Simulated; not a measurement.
**SbH+ (doublet): correlated methods under varied settings**

What do other methods and options give for SbH+ (doublet) at this geometry, and how long do they take?

The runs use an electronic-structure code, Gaussian basis; the settings change from run to run.

9 further runs of the same task are left out: 3 that didn't finish, 6 set aside as unsound or not needed.

## 1. What is computed

The geometry is a PBE0/def2-TZVP stationary point (not a proven minimum) of the parent state, kept for this charge and spin. No spin-orbit coupling is included. Elements past krypton take def2 core potentials.

2 atoms, charge 1, spin multiplicity 2.

Atoms are counted from 1 here; the program's logs count them from 0.

Bond lengths: Sb1–H2 1.871 Å.

## 2. MRCISD+Q(relaxed)(5,4)/def2-SVPD

Input file in.yaml:

```yaml
crystal:
  periodic: [false, false, false]
  atoms:
    - {symbol: Sb, position_ang: [0.000000, 0.000000, 0.000000]}
    - {symbol: H, position_ang: [0.000000, 0.000000, 1.871000]}
basis:
  gaussian: {orbitals: def2-SVPD, point_charges: [{charge: 0.50, position_ang: [4.726, -0.775, -0.340]}]}
total_charge: 1
magnetization: {spin_polarized: false, initial_magnetization: 1}
correlation: {method: fic_mrcisd_q_relaxed, electrons: outside_noble_gas, active_space: {window: {electrons: 5, orbitals: 4}}}
```

The run is started by

```
$ dft run in.yaml --threads 1 --pin off --events-out ev --progress --plain --max-ram 2393MiB
```

Standard output:

```text
Functional definition: HF
  name "HF"
  cite "Fock, Z. Phys. 61, 126 (1930) doi:10.1007/BF01340294"
  parent pbe
  exchange = exact_x
  correlation = 0
494 factors; integrals over basis functions are off by at most 4.5e-4 eV
mean field evaluation 1: about -6515.7242 eV, gradient 6.1e0 eV
mean field evaluation 2: about -6515.7311 eV, gradient 6.1e0 eV
mean field evaluation 4: about -6515.9393 eV, gradient 3.3e-1 eV
mean field evaluation 8: about -6515.9400 eV, gradient 1.1e-3 eV
mean field evaluation 16: about -6515.9074 eV, gradient 6.8e-1 eV
mean field evaluation 32: about -6515.8438 eV, gradient 1.3e-1 eV
mean field -6515.93997620 eV, -239.4563774627 hartree, gradient 1.7e-6 eV, S^2 0.750000; 5 other end points of the search recorded, 0 dependent functions left out
reference -6515.93997620 eV, -239.4563774627 hartree; 12, 11 occupied and 28, 29 virtual orbitals, 494 factors
state -6516.57521561 eV, -239.4797220804 hartree
contracted CI cycle   1: correlation 0.00000000 eV, 0.0000000000 hartree, residual 8.15e0 eV
contracted CI cycle   2: correlation -1.54350760 eV, -0.0567228581 hartree, residual 1.93e0 eV
contracted CI cycle   3: correlation -1.62848962 eV, -0.0598458897 hartree, residual 7.59e-1 eV
contracted CI cycle   4: correlation -1.64303220 eV, -0.0603803197 hartree, residual 3.39e-1 eV
contracted CI cycle   5: correlation -1.64611833 eV, -0.0604937327 hartree, residual 1.35e-1 eV
contracted CI cycle   6: correlation -1.64656133 eV, -0.0605100128 hartree, residual 6.02e-2 eV
contracted CI cycle   7: correlation -1.64666810 eV, -0.0605139365 hartree, residual 3.18e-2 eV
contracted CI cycle   8: correlation -1.64669635 eV, -0.0605149748 hartree, residual 1.65e-2 eV
contracted CI cycle   9: correlation -1.64670238 eV, -0.0605151962 hartree, residual 6.87e-3 eV
contracted CI cycle  10: correlation -1.64670344 eV, -0.0605152352 hartree, residual 2.61e-3 eV
contracted CI cycle  11: correlation -1.64670359 eV, -0.0605152407 hartree, residual 9.78e-4 eV
state -6516.57521561 eV, -239.4797220804 hartree; corrected -6518.30780276 eV, -239.5433934837 hartree
state -6516.30647991 eV, -239.4698462257 hartree
contracted CI cycle   1: correlation 0.00000000 eV, 0.0000000000 hartree, residual 8.79e0 eV
contracted CI cycle   2: correlation -1.75041088 eV, -0.0643264133 hartree, residual 2.09e0 eV
contracted CI cycle   3: correlation -1.87100082 eV, -0.0687580119 hartree, residual 7.60e-1 eV
contracted CI cycle   4: correlation -1.88548399 eV, -0.0692902586 hartree, residual 3.33e-1 eV
contracted CI cycle   5: correlation -1.88881523 eV, -0.0694126795 hartree, residual 1.28e-1 eV
contracted CI cycle   6: correlation -1.88917224 eV, -0.0694257994 hartree, residual 4.75e-2 eV
contracted CI cycle   7: correlation -1.88923015 eV, -0.0694279274 hartree, residual 2.01e-2 eV
contracted CI cycle   8: correlation -1.88923913 eV, -0.0694282576 hartree, residual 6.57e-3 eV
contracted CI cycle   9: correlation -1.88924040 eV, -0.0694283041 hartree, residual 2.85e-3 eV
contracted CI cycle  10: correlation -1.88924062 eV, -0.0694283121 hartree, residual 1.04e-3 eV
state -6516.30647991 eV, -239.4698462257 hartree; corrected -6518.31443251 eV, -239.5436371224 hartree
state -6516.30647991 eV, -239.4698462257 hartree; corrected -6518.31443251 eV, -239.5436371224 hartree
the orbitals are reached from a further start. From the first start the search ends at -6516.57520617 eV, -239.4797217333 hartree
WARN: the results are in doubt because another end's mean lies 0.269 eV lower, and its corrected mean 0.007 eV higher
Total energy: -6518.31443251 eV, -239.5436371224 hartree
In doubt: another end's mean lies 0.269 eV lower, and its corrected mean 0.007 eV higher
```

Run time: 1.6 s. Hardware: 1 thread of Arm Neoverse V1, shared host.

From the report: 24 determinants; active occupations 2.00, 1.96, 1.00, 0.04. The program marks this result as in doubt; its last lines say why.

## 3. HF/def2-SVP

Input file in.yaml:

```yaml
crystal:
  periodic: [false, false, false]
  atoms:
    - {symbol: Sb, position_ang: [0.000000, 0.000000, 0.000000]}
    - {symbol: H, position_ang: [0.000000, 0.000000, 1.871000]}
basis:
  gaussian: {orbitals: def2-SVP}
total_charge: 1
magnetization: {spin_polarized: false, initial_magnetization: 1}
hamiltonian: {xc: hf}
scf: {lower_state_search: off}
output: {forces: true, orbitals: {seedname: orbitals}}
```

Launched as before.

Standard output:

```text
Functional definition: HF
  name "HF"
  cite "Fock, Z. Phys. 61, 126 (1930) doi:10.1007/BF01340294"
  parent pbe
  exchange = exact_x
  correlation = 0
these checks for a lower state are left out or cut short: stability, starts, cluster_reference, orbital_swaps, neighbouring_geometries, increment
385 factors; integrals over basis functions are off by at most 7.6e-4 eV
mean field evaluation 1: about -6517.1547 eV, gradient 6.0e0 eV
mean field evaluation 2: about -6517.1689 eV, gradient 6.0e0 eV
mean field evaluation 4: about -6517.3595 eV, gradient 3.0e-1 eV
mean field evaluation 8: about -6517.3597 eV, gradient 9.2e-7 eV
mean field -6517.35965518 eV, -239.5085497029 hartree, gradient 8.4e-7 eV, S^2 0.750000; 0 other end points of the search recorded, 0 dependent functions left out
the calculation of the forces begins
reference -6517.35965518 eV, -239.5085497029 hartree; 12, 11 occupied and 19, 20 virtual orbitals, 385 factors
Total energy: -6517.35965518 eV, -239.5085497029 hartree
Atom 0 at     0.000000     0.000000     0.000000 Å, force    -0.000000     0.000000     2.058976 eV/Å
Atom 1 at     0.000000     0.000000     1.871000 Å, force     0.000000     0.000000    -2.058976 eV/Å
Dipole moment:     0.000000     0.000000     0.051504 e Å
Checks for a lower state left out: stability, starts, cluster_reference, orbital_swaps, neighbouring_geometries, increment
```

It took 0.36 s on 1 thread of Arm Neoverse V1, shared host.

## 4. CCSD(T) on ROHF/def2-TZVP

Input file in.yaml:

```yaml
crystal:
  periodic: [false, false, false]
  atoms:
    - {symbol: Sb, position_ang: [0.000000, 0.000000, 0.000000]}
    - {symbol: H, position_ang: [0.000000, 0.000000, 1.871000]}
basis:
  gaussian: {orbitals: def2-TZVP}
total_charge: 1
magnetization: {spin_polarized: false, initial_magnetization: 1}
correlation: {method: ccsd_t, electrons: outside_noble_gas}
output: {forces: true}
```

Launched as before.

Standard output:

```text
Functional definition: HF
  name "HF"
  cite "Fock, Z. Phys. 61, 126 (1930) doi:10.1007/BF01340294"
  parent pbe
  exchange = exact_x
  correlation = 0
517 factors; integrals over basis functions are off by at most 1.2e-3 eV
mean field evaluation 1: about -6517.2674 eV, gradient 7.9e0 eV
mean field evaluation 2: about -6517.2691 eV, gradient 7.9e0 eV
mean field evaluation 4: about -6517.5365 eV, gradient 7.1e-1 eV
mean field evaluation 8: about -6517.5384 eV, gradient 3.1e-4 eV
mean field evaluation 16: about -6517.2726 eV, gradient 5.8e0 eV
mean field evaluation 32: about -6517.5384 eV, gradient 1.6e-2 eV
mean field evaluation 64: about -6517.5398 eV, gradient 1.7e-1 eV
mean field -6517.53836013 eV, -239.5151169885 hartree, gradient 1.5e-6 eV, S^2 0.750000; 3 other end points of the search recorded, 0 dependent functions left out
mean field evaluation 96: about -6517.2890 eV, gradient 6.5e0 eV
determinant -6517.53836013 eV, -239.5151169885 hartree, with singles and doubles -6520.15135461 eV, -239.6111427645 hartree
determinant -6514.28339228 eV, -239.3954991266 hartree, with singles and doubles -6516.88788263 eV, -239.4912123814 hartree
9 core orbitals not correlated: weight in the atoms' cores, before any rotation towards them, 1.000 or more for the frozen orbitals, at most 0.000 for the correlated occupied ones
reference -6517.53836013 eV, -239.5151169885 hartree; 3, 2 occupied and 44, 45 virtual orbitals, 517 factors
second order -1.94811039 eV of doubles, -0.06195124 eV of singles
cycle   1  -2.56599937 eV  change   -1.1e-1 eV  update   1.6e-2
cycle   2  -2.57100365 eV  change   -5.0e-3 eV  update   4.3e-3
cycle   3  -2.57316436 eV  change   -2.2e-3 eV  update   1.3e-3
cycle   4  -2.57384820 eV  change   -6.8e-4 eV  update   3.4e-4
cycle   5  -2.57396979 eV  change   -1.2e-4 eV  update   1.1e-4
cycle   6  -2.57400648 eV  change   -3.7e-5 eV  update   2.9e-5
cycle   7  -2.57401390 eV  change   -7.4e-6 eV  update   9.5e-6
cycle   8  -2.57401307 eV  change    8.3e-7 eV  update   3.6e-6
cycle   9  -2.57401204 eV  change    1.0e-6 eV  update   1.5e-6
perturbative correction -0.06458072 eV, -0.0023732978 hartree
the calculation of the forces begins
Total energy: -6520.17695289 eV, -239.6120834839 hartree
Atom 0 at     0.000000     0.000000     0.000000 Å, force     0.000000    -0.000000     1.621787 eV/Å
Atom 1 at     0.000000     0.000000     1.871000 Å, force    -0.000000     0.000000    -1.621787 eV/Å
Dipole moment:    -0.000000     0.000000     0.053259 e Å
```

It took 3.8 s on 1 thread of Arm Neoverse V1, shared host.

From the report: correlation -2.6386 eV; T1 0.021; largest double amplitude 0.11.

## 5. CISD/def2-TZVPP

Input file in.yaml:

```yaml
crystal:
  periodic: [false, false, false]
  atoms:
    - {symbol: Sb, position_ang: [0.000000, 0.000000, 0.000000]}
    - {symbol: H, position_ang: [0.000000, 0.000000, 1.871000]}
basis:
  gaussian: {orbitals: def2-TZVPP}
total_charge: 1
magnetization: {spin_polarized: false, initial_magnetization: 1}
hamiltonian: {pseudopotentials: {relativity: scalar}}
correlation: {active_space: {ras: {orbitals: [2, 1, 52], electrons: 5, max_holes: 2, max_particles: 2}, fixed_orbitals: true}}
accuracy: high
```

Same command.

Standard output:

```text
Functional definition: HF
  name "HF"
  cite "Fock, Z. Phys. 61, 126 (1930) doi:10.1007/BF01340294"
  parent pbe
  exchange = exact_x
  correlation = 0
1074 factors; integrals over basis functions are off by at most 3.2e-9 eV
mean field evaluation 1: about -6517.2727 eV, gradient 8.0e0 eV
mean field evaluation 2: about -6517.2729 eV, gradient 8.0e0 eV
mean field evaluation 4: about -6517.5451 eV, gradient 7.2e-1 eV
mean field evaluation 8: about -6517.5467 eV, gradient 5.8e-4 eV
mean field evaluation 16: about -6517.5467 eV, gradient 6.0e-4 eV
mean field -6517.54667365 eV, -239.5154225048 hartree, gradient 8.4e-8 eV, S^2 0.750000; 2 other end points of the search recorded, 0 dependent functions left out
reference -6517.54667365 eV, -239.5154225048 hartree; 12, 11 occupied and 52, 53 virtual orbitals, 1074 factors
state -6520.12188413 eV, -239.6100597445 hartree
Total energy: -6520.12188413 eV, -239.6100597445 hartree
Relativity: scalar
```

It took 2.9 s on 1 thread of Arm Neoverse V1, shared host.

From the report: 8,599 determinants.

## 6. CASCI(1,7)/def2-SVP

Input file in.yaml:

```yaml
crystal:
  periodic: [false, false, false]
  atoms:
    - {symbol: Sb, position_ang: [0.000000, 0.000000, 0.000000]}
    - {symbol: H, position_ang: [0.000000, 0.000000, 1.871000]}
basis:
  gaussian: {orbitals: def2-SVP}
total_charge: 1
magnetization: {spin_polarized: false, initial_magnetization: 1}
correlation: {active_space: {window: {electrons: 1, orbitals: 7}, fixed_orbitals: true, states: [{multiplicity: 2, weights: [1, 1, 0.5, 1]}]}}
output: {forces: true}
```

Same command.

Standard output:

```text
Functional definition: HF
  name "HF"
  cite "Fock, Z. Phys. 61, 126 (1930) doi:10.1007/BF01340294"
  parent pbe
  exchange = exact_x
  correlation = 0
661 factors; integrals over basis functions are off by at most 2.2e-7 eV
mean field evaluation 1: about -6517.1538 eV, gradient 6.0e0 eV
mean field evaluation 2: about -6517.1688 eV, gradient 6.0e0 eV
mean field evaluation 4: about -6517.3595 eV, gradient 3.0e-1 eV
mean field evaluation 8: about -6517.3597 eV, gradient 8.0e-7 eV
mean field evaluation 16: about -6517.3597 eV, gradient 1.3e-4 eV
mean field -6517.35967408 eV, -239.5085503976 hartree, gradient 7.7e-7 eV, S^2 0.750000; 2 other end points of the search recorded, 0 dependent functions left out
reference -6517.35967408 eV, -239.5085503976 hartree; 12, 11 occupied and 19, 20 virtual orbitals, 661 factors
state -6517.35967408 eV, -239.5085503976 hartree
state -6517.35059494 eV, -239.5082167453 hartree
state -6511.78100832 eV, -239.3035382122 hartree
state -6506.38061047 eV, -239.1050772515 hartree
the calculation of the forces begins
Total energy: -6513.42325247 eV, -239.3638895716 hartree
Atom 0 at     0.000000     0.000000     0.000000 Å, force    -0.000000    -0.000000     1.682532 eV/Å
Atom 1 at     0.000000     0.000000     1.871000 Å, force     0.000000     0.000000    -1.682532 eV/Å
Dipole moment:     0.000000     0.000000     0.006942 e Å
```

Wall time 0.81 s (1 thread of Arm Neoverse V1, shared host).


[end of part 1 of 2]
